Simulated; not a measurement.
**ZrCl+ (triplet): PBE, BLYP, r2SCAN, B97M-V, PBE0, B3LYP, wB97M-V, B2PLYP over vertical gaps between states, def2-QZVPP**

Aim: run ZrCl+ (triplet) with these functionals over vertical gaps between states, and hold them against the top wave-function level at the same points.

The runs use an electronic-structure code, Gaussian basis; def2-QZVPP, all electrons in the functionals, frozen cores in the correlation of double hybrids and RPA.

To be run: PBE, BLYP, r2SCAN, B97M-V, PBE0, B3LYP, wB97M-V, B2PLYP, at charge 1, triplet; charge 1, singlet; charge 1, quintet.

2 further runs of the same task are left out: 2 set aside as unsound or not needed.

## 1. What is computed

The geometry is a PBE0/def2-TZVP stationary point (not a proven minimum). No spin-orbit coupling is included. Elements past krypton take def2 core potentials.

2 atoms, charge 1, spin multiplicity 3.

Atoms are counted from 1 here; the program's logs count them from 0.

Bond lengths: Zr1–Cl2 2.227 Å.

Geometry (Å):

```xyz
2
charge 1, multiplicity 3
Zr    0.0000    0.0000    0.0000
Cl    0.0000    0.0000    2.2270
```

No dispersion term is added; B97M-V, wB97M-V hold VV10 nonlocal correlation. B3LYP takes the VWN-RPA correlation.

The geometry shown and the zero of energy belong to the point charge 1, triplet. The yardstick, UCCSD(T), and other wave-function levels (R restricted, U unrestricted, valence and pair active spaces) come from earlier runs.

## 2. PBE, charge 1, triplet

in.yaml reads:

```yaml
crystal:
  periodic: [false, false, false]
  atoms:
    - {symbol: Zr, position_ang: [0.000000, 0.000000, 0.000000]}
    - {symbol: Cl, position_ang: [0.000000, 0.000000, 2.227000]}
basis:
  gaussian: {orbitals: "def2-QZVPP.json"}
total_charge: 1
magnetization: {spin_polarized: true, initial_magnetization: 2}
hamiltonian: {xc: {name: PBE}}
output: {orbitals: {seedname: orbitals}}
```

Command:

```
$ dft run in.yaml --threads 2 --pin off --events-out ev --progress --plain --max-ram 24576MiB --backend cuda --devices 0, --max-vram 18GiB
```

Standard output:

```text
Functional definition: PBE
  name "PBE"
  cite "Perdew, Burke & Ernzerhof, Phys. Rev. Lett. 77, 3865 (1996) doi:10.1103/PhysRevLett.77.3865"
  parent pbe
  parameter kappa = 0.804
  parameter beta = 0.06672455060314922
  exchange = pbe_x(kappa = kappa, mu = beta*pi^2/3)
  correlation = pbe_c(beta = beta)
700 factors; their error is unknown
mean field evaluation 1: about -13780.4018 eV, gradient 4.3e1 eV
mean field evaluation 2: about -13582.4376 eV, gradient 1.3e2 eV
mean field evaluation 4: about -13782.3964 eV, gradient 4.1e1 eV
mean field evaluation 8: about -13791.3376 eV, gradient 5.6e-1 eV
mean field evaluation 16: about -13791.3370 eV, gradient 7.1e-4 eV
mean field evaluation 32: about -13789.8163 eV, gradient 7.1e-6 eV
mean field evaluation 64: about -13790.6132 eV, gradient 4.9e-6 eV
mean field evaluation 96: about -13790.8514 eV, gradient 1.2e0 eV
mean field evaluation 128: about -13791.0416 eV, gradient 4.0e0 eV
mean field evaluation 160: about -13790.8508 eV, gradient 1.2e0 eV
mean field -13791.33698331 eV, -506.8222860326 hartree, gradient 1.1e-5 eV, S^2 2.005723; 14 other end points of the search recorded, 0 dependent functions left out
reference -13791.33702869 eV, -506.8222877003 hartree; 15, 13 occupied and 136, 138 virtual orbitals, 700 factors
Total energy: -13791.33702869 eV, -506.8222877003 hartree
```

Wall time 26 s (1 × H100 (card shared with other runs) with 2 threads of AMD EPYC 7R13, shared host); peak host memory 0.8 GiB.

From the report: ⟨S²⟩ of the determinant 2.006 (pure triplet: 2.00).

## 3. PBE, charge 1, singlet

Edit in.yaml of step 2 so:

```diff
@@ -8,3 +8,3 @@
 total_charge: 1
-magnetization: {spin_polarized: true, initial_magnetization: 2}
+magnetization: {spin_polarized: true, initial_magnetization: 0}
 hamiltonian: {xc: {name: PBE}}
```

The command is unchanged.

Standard output, shortened:

```text
Functional definition: PBE
  name "PBE"
  cite "Perdew, Burke & Ernzerhof, Phys. Rev. Lett. 77, 3865 (1996) doi:10.1103/PhysRevLett.77.3865"
  parent pbe
[...]
700 factors; their error is unknown
[...]
mean field -13791.16010986 eV, -506.8157860531 hartree, gradient 8.6e-6 eV, S^2 0.997440; 16 other end points of the search recorded, 0 dependent functions left out
reference -13791.16015076 eV, -506.8157875562 hartree; 14, 14 occupied and 137, 137 virtual orbitals, 700 factors
Total energy: -13791.16015076 eV, -506.8157875562 hartree
```

Wall time 13 s (1 × H100 (card shared with other runs) with 2 threads of AMD EPYC 7R13, shared host); peak host memory 0.85 GiB.

From the report: ⟨S²⟩ of the determinant 0.997 (pure singlet: 0.00). The determinant is far from a pure spin state, so its energy mixes those of several spin states (harmless only where they are near-degenerate, as at dissociation).

From charge 1, triplet: +17.1 kJ/mol.

## 4. PBE, charge 1, quintet

Edit in.yaml of step 3 so:

```diff
@@ -8,3 +8,3 @@
 total_charge: 1
-magnetization: {spin_polarized: true, initial_magnetization: 0}
+magnetization: {spin_polarized: true, initial_magnetization: 4}
 hamiltonian: {xc: {name: PBE}}
```

Launched as before.

Standard output, shortened:

```text
Functional definition: PBE
  name "PBE"
  cite "Perdew, Burke & Ernzerhof, Phys. Rev. Lett. 77, 3865 (1996) doi:10.1103/PhysRevLett.77.3865"
  parent pbe
[...]
700 factors; their error is unknown
[...]
mean field -13786.21005013 eV, -506.6338747133 hartree, gradient 4.3e-6 eV, S^2 6.004575; 11 other end points of the search recorded, 0 dependent functions left out
reference -13786.21009939 eV, -506.6338765236 hartree; 16, 12 occupied and 135, 139 virtual orbitals, 700 factors
Total energy: -13786.21009939 eV, -506.6338765236 hartree
```

Wall time 9 s (1 × H100 (card shared with other runs) with 2 threads of AMD EPYC 7R13, shared host); peak host memory 0.82 GiB.

From the report: ⟨S²⟩ of the determinant 6.005 (pure quintet: 6.00).

From charge 1, triplet: +494.7 kJ/mol.

## 5. BLYP, charge 1, triplet

Edit in.yaml of step 4 so:

```diff
@@ -8,4 +8,3 @@
 total_charge: 1
-magnetization: {spin_polarized: true, initial_magnetization: 4}
-hamiltonian: {xc: {name: PBE}}
-output: {orbitals: {seedname: orbitals}}
+magnetization: {spin_polarized: true, initial_magnetization: 2}
+hamiltonian: {xc: {name: BLYP}}
```

The command is unchanged.

Standard output, shortened:

```text
Functional definition: BLYP
  name "BLYP"
  cite "Becke, Phys. Rev. A 38, 3098 (1988) doi:10.1103/PhysRevA.38.3098"
  cite "Lee, Yang & Parr, Phys. Rev. B 37, 785 (1988) doi:10.1103/PhysRevB.37.785"
[...]
700 factors; their error is unknown
[...]
mean field -13795.47832522 eV, -506.9744775407 hartree, gradient 1.5e-5 eV, S^2 2.003056; 14 other end points of the search recorded, 0 dependent functions left out
reference -13795.47859369 eV, -506.9744874070 hartree; 15, 13 occupied and 136, 138 virtual orbitals, 700 factors
Total energy: -13795.47859369 eV, -506.9744874070 hartree
```

It took 24 s on 1 × H100 (card shared with other runs) with 2 threads of AMD EPYC 7R13, shared host; peak host memory 0.81 GiB.

From the report: ⟨S²⟩ of the determinant 2.003 (pure triplet: 2.00).

## 6. BLYP, charge 1, singlet

Edit in.yaml of step 5 so:

```diff
@@ -8,3 +8,3 @@
 total_charge: 1
-magnetization: {spin_polarized: true, initial_magnetization: 2}
+magnetization: {spin_polarized: true, initial_magnetization: 0}
 hamiltonian: {xc: {name: BLYP}}
```

Launched as before.

Standard output, shortened:

```text
Functional definition: BLYP
  name "BLYP"
  cite "Becke, Phys. Rev. A 38, 3098 (1988) doi:10.1103/PhysRevA.38.3098"
  cite "Lee, Yang & Parr, Phys. Rev. B 37, 785 (1988) doi:10.1103/PhysRevB.37.785"
[...]
700 factors; their error is unknown
[...]
mean field -13795.35417260 eV, -506.9699150162 hartree, gradient 1.2e-5 eV, S^2 0.993576; 14 other end points of the search recorded, 0 dependent functions left out
reference -13795.35443791 eV, -506.9699247661 hartree; 14, 14 occupied and 137, 137 virtual orbitals, 700 factors
Total energy: -13795.35443791 eV, -506.9699247661 hartree
```

It took 13 s on 1 × H100 (card shared with other runs) with 2 threads of AMD EPYC 7R13, shared host; peak host memory 0.81 GiB.

From the report: ⟨S²⟩ of the determinant 0.994 (pure singlet: 0.00). The determinant is far from a pure spin state, so its energy mixes those of several spin states (harmless only where they are near-degenerate, as at dissociation).

From charge 1, triplet: +12.0 kJ/mol.

## 7. BLYP, charge 1, quintet

Edit in.yaml of step 6 so:

```diff
@@ -8,3 +8,3 @@
 total_charge: 1
-magnetization: {spin_polarized: true, initial_magnetization: 0}
+magnetization: {spin_polarized: true, initial_magnetization: 4}
 hamiltonian: {xc: {name: BLYP}}
```

The command is unchanged.

Standard output, shortened:

```text
Functional definition: BLYP
  name "BLYP"
  cite "Becke, Phys. Rev. A 38, 3098 (1988) doi:10.1103/PhysRevA.38.3098"
  cite "Lee, Yang & Parr, Phys. Rev. B 37, 785 (1988) doi:10.1103/PhysRevB.37.785"
[...]
700 factors; their error is unknown
[...]
mean field -13790.26543357 eV, -506.7829073062 hartree, gradient 5.5e-6 eV, S^2 6.003367; 15 other end points of the search recorded, 0 dependent functions left out
reference -13790.26570460 eV, -506.7829172662 hartree; 16, 12 occupied and 135, 139 virtual orbitals, 700 factors
Total energy: -13790.26570460 eV, -506.7829172662 hartree
```

It took 10 s on 1 × H100 (card shared with other runs) with 2 threads of AMD EPYC 7R13, shared host; peak host memory 0.81 GiB.

From the report: ⟨S²⟩ of the determinant 6.003 (pure quintet: 6.00).

From charge 1, triplet: +503.0 kJ/mol.

## 8. r2SCAN, charge 1, triplet

Edit in.yaml of step 7 so:

```diff
@@ -8,3 +8,3 @@
 total_charge: 1
-magnetization: {spin_polarized: true, initial_magnetization: 4}
-hamiltonian: {xc: {name: BLYP}}
+magnetization: {spin_polarized: true, initial_magnetization: 2}
+hamiltonian: {xc: {name: r2SCAN}}
```

Launched as before.

Standard output, shortened:

```text
Functional definition: r2SCAN
  name "r2SCAN"
  cite "Furness, Kaplan, Ning, Perdew & Sun, J. Phys. Chem. Lett. 11, 8208 (2020) doi:10.1021/acs.jpclett.0c02405"
  cite "Furness, Kaplan, Ning, Perdew & Sun, J. Phys. Chem. Lett. 11, 9248 (2020) doi:10.1021/acs.jpclett.0c03077"
  parent r2scan
[...]
700 factors; their error is unknown
[...]
mean field -13796.02253489 eV, -506.9944768774 hartree, gradient 4.5e-6 eV, S^2 2.008113; 16 other end points of the search recorded, 0 dependent functions left out
reference -13796.02255240 eV, -506.9944775208 hartree; 15, 13 occupied and 136, 138 virtual orbitals, 700 factors
Total energy: -13796.02255240 eV, -506.9944775208 hartree
```

Run time: 32 s. Hardware: 1 × H100 (card shared with other runs) with 2 threads of AMD EPYC 7R13, shared host; peak host memory 0.87 GiB.

From the report: ⟨S²⟩ of the determinant 2.008 (pure triplet: 2.00).

## 9. r2SCAN, charge 1, singlet

Edit in.yaml of step 8 so:

```diff
@@ -8,3 +8,3 @@
 total_charge: 1
-magnetization: {spin_polarized: true, initial_magnetization: 2}
+magnetization: {spin_polarized: true, initial_magnetization: 0}
 hamiltonian: {xc: {name: r2SCAN}}
```

Launched as before.

Standard output, shortened:

```text
Functional definition: r2SCAN
  name "r2SCAN"
  cite "Furness, Kaplan, Ning, Perdew & Sun, J. Phys. Chem. Lett. 11, 8208 (2020) doi:10.1021/acs.jpclett.0c02405"
  cite "Furness, Kaplan, Ning, Perdew & Sun, J. Phys. Chem. Lett. 11, 9248 (2020) doi:10.1021/acs.jpclett.0c03077"
  parent r2scan
[...]
700 factors; their error is unknown
[...]
mean field -13795.80805611 eV, -506.9865949275 hartree, gradient 1.9e-5 eV, S^2 1.002239; 11 other end points of the search recorded, 0 dependent functions left out
reference -13795.80807367 eV, -506.9865955727 hartree; 14, 14 occupied and 137, 137 virtual orbitals, 700 factors
Total energy: -13795.80807367 eV, -506.9865955727 hartree
```

It took 23 s on 1 × H100 (card shared with other runs) with 2 threads of AMD EPYC 7R13, shared host; peak host memory 0.87 GiB.

From the report: ⟨S²⟩ of the determinant 1.002 (pure singlet: 0.00). The determinant is far from a pure spin state, so its energy mixes those of several spin states (harmless only where they are near-degenerate, as at dissociation).

From charge 1, triplet: +20.7 kJ/mol.

## 10. r2SCAN, charge 1, quintet

Edit in.yaml of step 9 so:

```diff
@@ -8,3 +8,3 @@
 total_charge: 1
-magnetization: {spin_polarized: true, initial_magnetization: 0}
+magnetization: {spin_polarized: true, initial_magnetization: 4}
 hamiltonian: {xc: {name: r2SCAN}}
```

Same command.

Standard output, shortened:

```text
Functional definition: r2SCAN
  name "r2SCAN"
  cite "Furness, Kaplan, Ning, Perdew & Sun, J. Phys. Chem. Lett. 11, 8208 (2020) doi:10.1021/acs.jpclett.0c02405"
  cite "Furness, Kaplan, Ning, Perdew & Sun, J. Phys. Chem. Lett. 11, 9248 (2020) doi:10.1021/acs.jpclett.0c03077"
  parent r2scan
[...]
700 factors; their error is unknown
[...]
mean field -13791.00953615 eV, -506.8102525714 hartree, gradient 2.2e-6 eV, S^2 6.008943; 23 other end points of the search recorded, 0 dependent functions left out
reference -13791.00955640 eV, -506.8102533157 hartree; 16, 12 occupied and 135, 139 virtual orbitals, 700 factors
Total energy: -13791.00955640 eV, -506.8102533157 hartree
```

It took 18 s on 1 × H100 (card shared with other runs) with 2 threads of AMD EPYC 7R13, shared host; peak host memory 0.87 GiB.

From the report: ⟨S²⟩ of the determinant 6.009 (pure quintet: 6.00).

From charge 1, triplet: +483.7 kJ/mol.

## 11. B97M-V, charge 1, triplet

Edit in.yaml of step 10 so:

```diff
@@ -8,3 +8,3 @@
 total_charge: 1
-magnetization: {spin_polarized: true, initial_magnetization: 4}
-hamiltonian: {xc: {name: r2SCAN}}
+magnetization: {spin_polarized: true, initial_magnetization: 2}
+hamiltonian: {xc: {name: B97M-V}}
```

Same command.

Standard output, shortened:

```text
Functional definition: B97M-V
  name "B97M-V"
  cite "Mardirossian & Head-Gordon, J. Chem. Phys. 142, 074111 (2015) doi:10.1063/1.4907719"
  cite "Becke, J. Chem. Phys. 107, 8554 (1997) doi:10.1063/1.475007"
  cite "Vydrov & Van Voorhis, J. Chem. Phys. 133, 244103 (2010) doi:10.1063/1.3521275"
  # Of w^i u^j: cxij and so on, Table III.
[...]
  gx(w, u) = cx00 + cx01*u + cx02*u^2 + (cx10 + cx11*u)*w
  gss(w, u) = css00 + css02*u^2 + css10*w + (css32*w^3 + css42*w^4)*u^2
  gos(w, u) = cos00 + cos01*u + cos03*u^3 + cos10*w + cos32*w^3*u^2
[...]
      + integral(e_c_pw_mod_opposite_spin*gos(b97_w_opposite, b97_u_opposite)) + vv10(b, c)
700 factors; their error is unknown
[...]
mean field -13793.25677858 eV, -506.8928372076 hartree, gradient 2.5e-6 eV, S^2 2.009017; 17 other end points of the search recorded, 0 dependent functions left out
reference -13793.25684405 eV, -506.8928396135 hartree; 15, 13 occupied and 136, 138 virtual orbitals, 700 factors
Total energy: -13793.25684405 eV, -506.8928396135 hartree
```

Run time: 55 s. Hardware: 1 × H100 (card shared with other runs) with 2 threads of AMD EPYC 7R13, shared host; peak host memory 0.96 GiB.

From the report: ⟨S²⟩ of the determinant 2.009 (pure triplet: 2.00).

## 12. B97M-V, charge 1, singlet

Edit in.yaml of step 11 so:

```diff
@@ -8,3 +8,3 @@
 total_charge: 1
-magnetization: {spin_polarized: true, initial_magnetization: 2}
+magnetization: {spin_polarized: true, initial_magnetization: 0}
 hamiltonian: {xc: {name: B97M-V}}
```

The command is unchanged.

Standard output, shortened:

```text
Functional definition: B97M-V
  name "B97M-V"
  cite "Mardirossian & Head-Gordon, J. Chem. Phys. 142, 074111 (2015) doi:10.1063/1.4907719"
  cite "Becke, J. Chem. Phys. 107, 8554 (1997) doi:10.1063/1.475007"
  cite "Vydrov & Van Voorhis, J. Chem. Phys. 133, 244103 (2010) doi:10.1063/1.3521275"
  # Of w^i u^j: cxij and so on, Table III.
[...]
  gx(w, u) = cx00 + cx01*u + cx02*u^2 + (cx10 + cx11*u)*w
  gss(w, u) = css00 + css02*u^2 + css10*w + (css32*w^3 + css42*w^4)*u^2
  gos(w, u) = cos00 + cos01*u + cos03*u^3 + cos10*w + cos32*w^3*u^2
[...]
      + integral(e_c_pw_mod_opposite_spin*gos(b97_w_opposite, b97_u_opposite)) + vv10(b, c)
700 factors; their error is unknown
[...]
mean field -13792.89020758 eV, -506.8793659718 hartree, gradient 1.7e-5 eV, S^2 1.001635; 13 other end points of the search recorded, 0 dependent functions left out
reference -13792.89026869 eV, -506.8793682175 hartree; 14, 14 occupied and 137, 137 virtual orbitals, 700 factors
Total energy: -13792.89026869 eV, -506.8793682175 hartree
```

Wall time 16 s (1 × H100 (card shared with other runs) with 2 threads of AMD EPYC 7R13, shared host); peak host memory 0.93 GiB.

From the report: ⟨S²⟩ of the determinant 1.002 (pure singlet: 0.00). The determinant is far from a pure spin state, so its energy mixes those of several spin states (harmless only where they are near-degenerate, as at dissociation).

From charge 1, triplet: +35.4 kJ/mol.

## 13. B97M-V, charge 1, quintet

Edit in.yaml of step 12 so:

```diff
@@ -8,3 +8,3 @@
 total_charge: 1
-magnetization: {spin_polarized: true, initial_magnetization: 0}
+magnetization: {spin_polarized: true, initial_magnetization: 4}
 hamiltonian: {xc: {name: B97M-V}}
```

Same command.

Standard output, shortened:

```text
Functional definition: B97M-V
  name "B97M-V"
  cite "Mardirossian & Head-Gordon, J. Chem. Phys. 142, 074111 (2015) doi:10.1063/1.4907719"
  cite "Becke, J. Chem. Phys. 107, 8554 (1997) doi:10.1063/1.475007"
  cite "Vydrov & Van Voorhis, J. Chem. Phys. 133, 244103 (2010) doi:10.1063/1.3521275"
  # Of w^i u^j: cxij and so on, Table III.
[...]
  gx(w, u) = cx00 + cx01*u + cx02*u^2 + (cx10 + cx11*u)*w
  gss(w, u) = css00 + css02*u^2 + css10*w + (css32*w^3 + css42*w^4)*u^2
  gos(w, u) = cos00 + cos01*u + cos03*u^3 + cos10*w + cos32*w^3*u^2
[...]
      + integral(e_c_pw_mod_opposite_spin*gos(b97_w_opposite, b97_u_opposite)) + vv10(b, c)
700 factors; their error is unknown
[...]
mean field -13788.04367081 eV, -506.7012590305 hartree, gradient 1.8e-6 eV, S^2 6.006328; 14 other end points of the search recorded, 0 dependent functions left out
reference -13788.04374084 eV, -506.7012616041 hartree; 16, 12 occupied and 135, 139 virtual orbitals, 700 factors
Total energy: -13788.04374084 eV, -506.7012616041 hartree
```

Wall time 17 s (1 × H100 (card shared with other runs) with 2 threads of AMD EPYC 7R13, shared host); peak host memory 0.96 GiB.

From the report: ⟨S²⟩ of the determinant 6.006 (pure quintet: 6.00).

From charge 1, triplet: +503.0 kJ/mol.

## 14. PBE0, charge 1, triplet

Edit in.yaml of step 13 so:

```diff
@@ -8,3 +8,4 @@
 total_charge: 1
-magnetization: {spin_polarized: true, initial_magnetization: 4}
-hamiltonian: {xc: {name: B97M-V}}
+magnetization: {spin_polarized: true, initial_magnetization: 2}
+hamiltonian: {xc: {name: PBE0}}
+output: {orbitals: {seedname: orbitals}}
```

Same command.

Standard output:

```text
Functional definition: PBE0
  name "PBE0"
  cite "Adamo & Barone, J. Chem. Phys. 110, 6158 (1999) doi:10.1063/1.478522"
  cite "Perdew, Burke & Ernzerhof, Phys. Rev. Lett. 77, 3865 (1996) doi:10.1103/PhysRevLett.77.3865"
  parent pbe
  parameter a = 0.25
  parameter kappa = 0.804
  parameter beta = 0.06672455060314922
  exchange = (1 - a)*pbe_x(kappa = kappa, mu = beta*pi^2/3) + a*exact_x
  correlation = pbe_c(beta = beta)
800 factors; their error is unknown
mean field evaluation 1: about -13783.5593 eV, gradient 3.7e1 eV
mean field evaluation 2: about -13665.9386 eV, gradient 1.4e2 eV
mean field evaluation 4: about -13790.4040 eV, gradient 8.9e0 eV
mean field evaluation 8: about -13790.9621 eV, gradient 9.0e-1 eV
mean field evaluation 16: about -13791.2311 eV, gradient 1.0e-3 eV
mean field evaluation 32: about -13791.2033 eV, gradient 1.6e-1 eV
mean field -13791.75757700 eV, -506.8377425656 hartree, gradient 9.6e-6 eV, S^2 2.005905; 5 other end points of the search recorded, 0 dependent functions left out
reference -13791.75761085 eV, -506.8377438095 hartree; 15, 13 occupied and 136, 138 virtual orbitals, 800 factors
Total energy: -13791.75761085 eV, -506.8377438095 hartree
```

Wall time 13 s (1 × H100 (card shared with other runs) with 2 threads of AMD EPYC 7R13, shared host); peak host memory 0.84 GiB.

From the report: ⟨S²⟩ of the determinant 2.006 (pure triplet: 2.00).

## 15. PBE0, charge 1, singlet

Edit in.yaml of step 14 so:

```diff
@@ -8,3 +8,3 @@
 total_charge: 1
-magnetization: {spin_polarized: true, initial_magnetization: 2}
+magnetization: {spin_polarized: true, initial_magnetization: 0}
 hamiltonian: {xc: {name: PBE0}}
```

The command is unchanged.

Standard output:

```text
Functional definition: PBE0
  name "PBE0"
  cite "Adamo & Barone, J. Chem. Phys. 110, 6158 (1999) doi:10.1063/1.478522"
  cite "Perdew, Burke & Ernzerhof, Phys. Rev. Lett. 77, 3865 (1996) doi:10.1103/PhysRevLett.77.3865"
  parent pbe
  parameter a = 0.25
  parameter kappa = 0.804
  parameter beta = 0.06672455060314922
  exchange = (1 - a)*pbe_x(kappa = kappa, mu = beta*pi^2/3) + a*exact_x
  correlation = pbe_c(beta = beta)
800 factors; their error is unknown
mean field evaluation 1: about -13784.0372 eV, gradient 3.5e1 eV
mean field evaluation 2: about -13690.4513 eV, gradient 1.3e2 eV
mean field evaluation 4: about -13790.1034 eV, gradient 8.6e0 eV
mean field evaluation 8: about -13790.5243 eV, gradient 1.2e-1 eV
mean field evaluation 16: about -13790.5243 eV, gradient 8.5e-5 eV
mean field evaluation 32: about -13791.5386 eV, gradient 1.1e-4 eV
mean field -13791.53861701 eV, -506.8296959344 hartree, gradient 1.3e-5 eV, S^2 1.002214; 8 other end points of the search recorded, 0 dependent functions left out
reference -13791.53864780 eV, -506.8296970659 hartree; 14, 14 occupied and 137, 137 virtual orbitals, 800 factors
Total energy: -13791.53864780 eV, -506.8296970659 hartree
```

Run time: 6 s. Hardware: 1 × H100 (card shared with other runs) with 2 threads of AMD EPYC 7R13, shared host; peak host memory 0.82 GiB.

From the report: ⟨S²⟩ of the determinant 1.002 (pure singlet: 0.00). The determinant is far from a pure spin state, so its energy mixes those of several spin states (harmless only where they are near-degenerate, as at dissociation).

From charge 1, triplet: +21.1 kJ/mol.

(Part 1 of 2 ends here.)
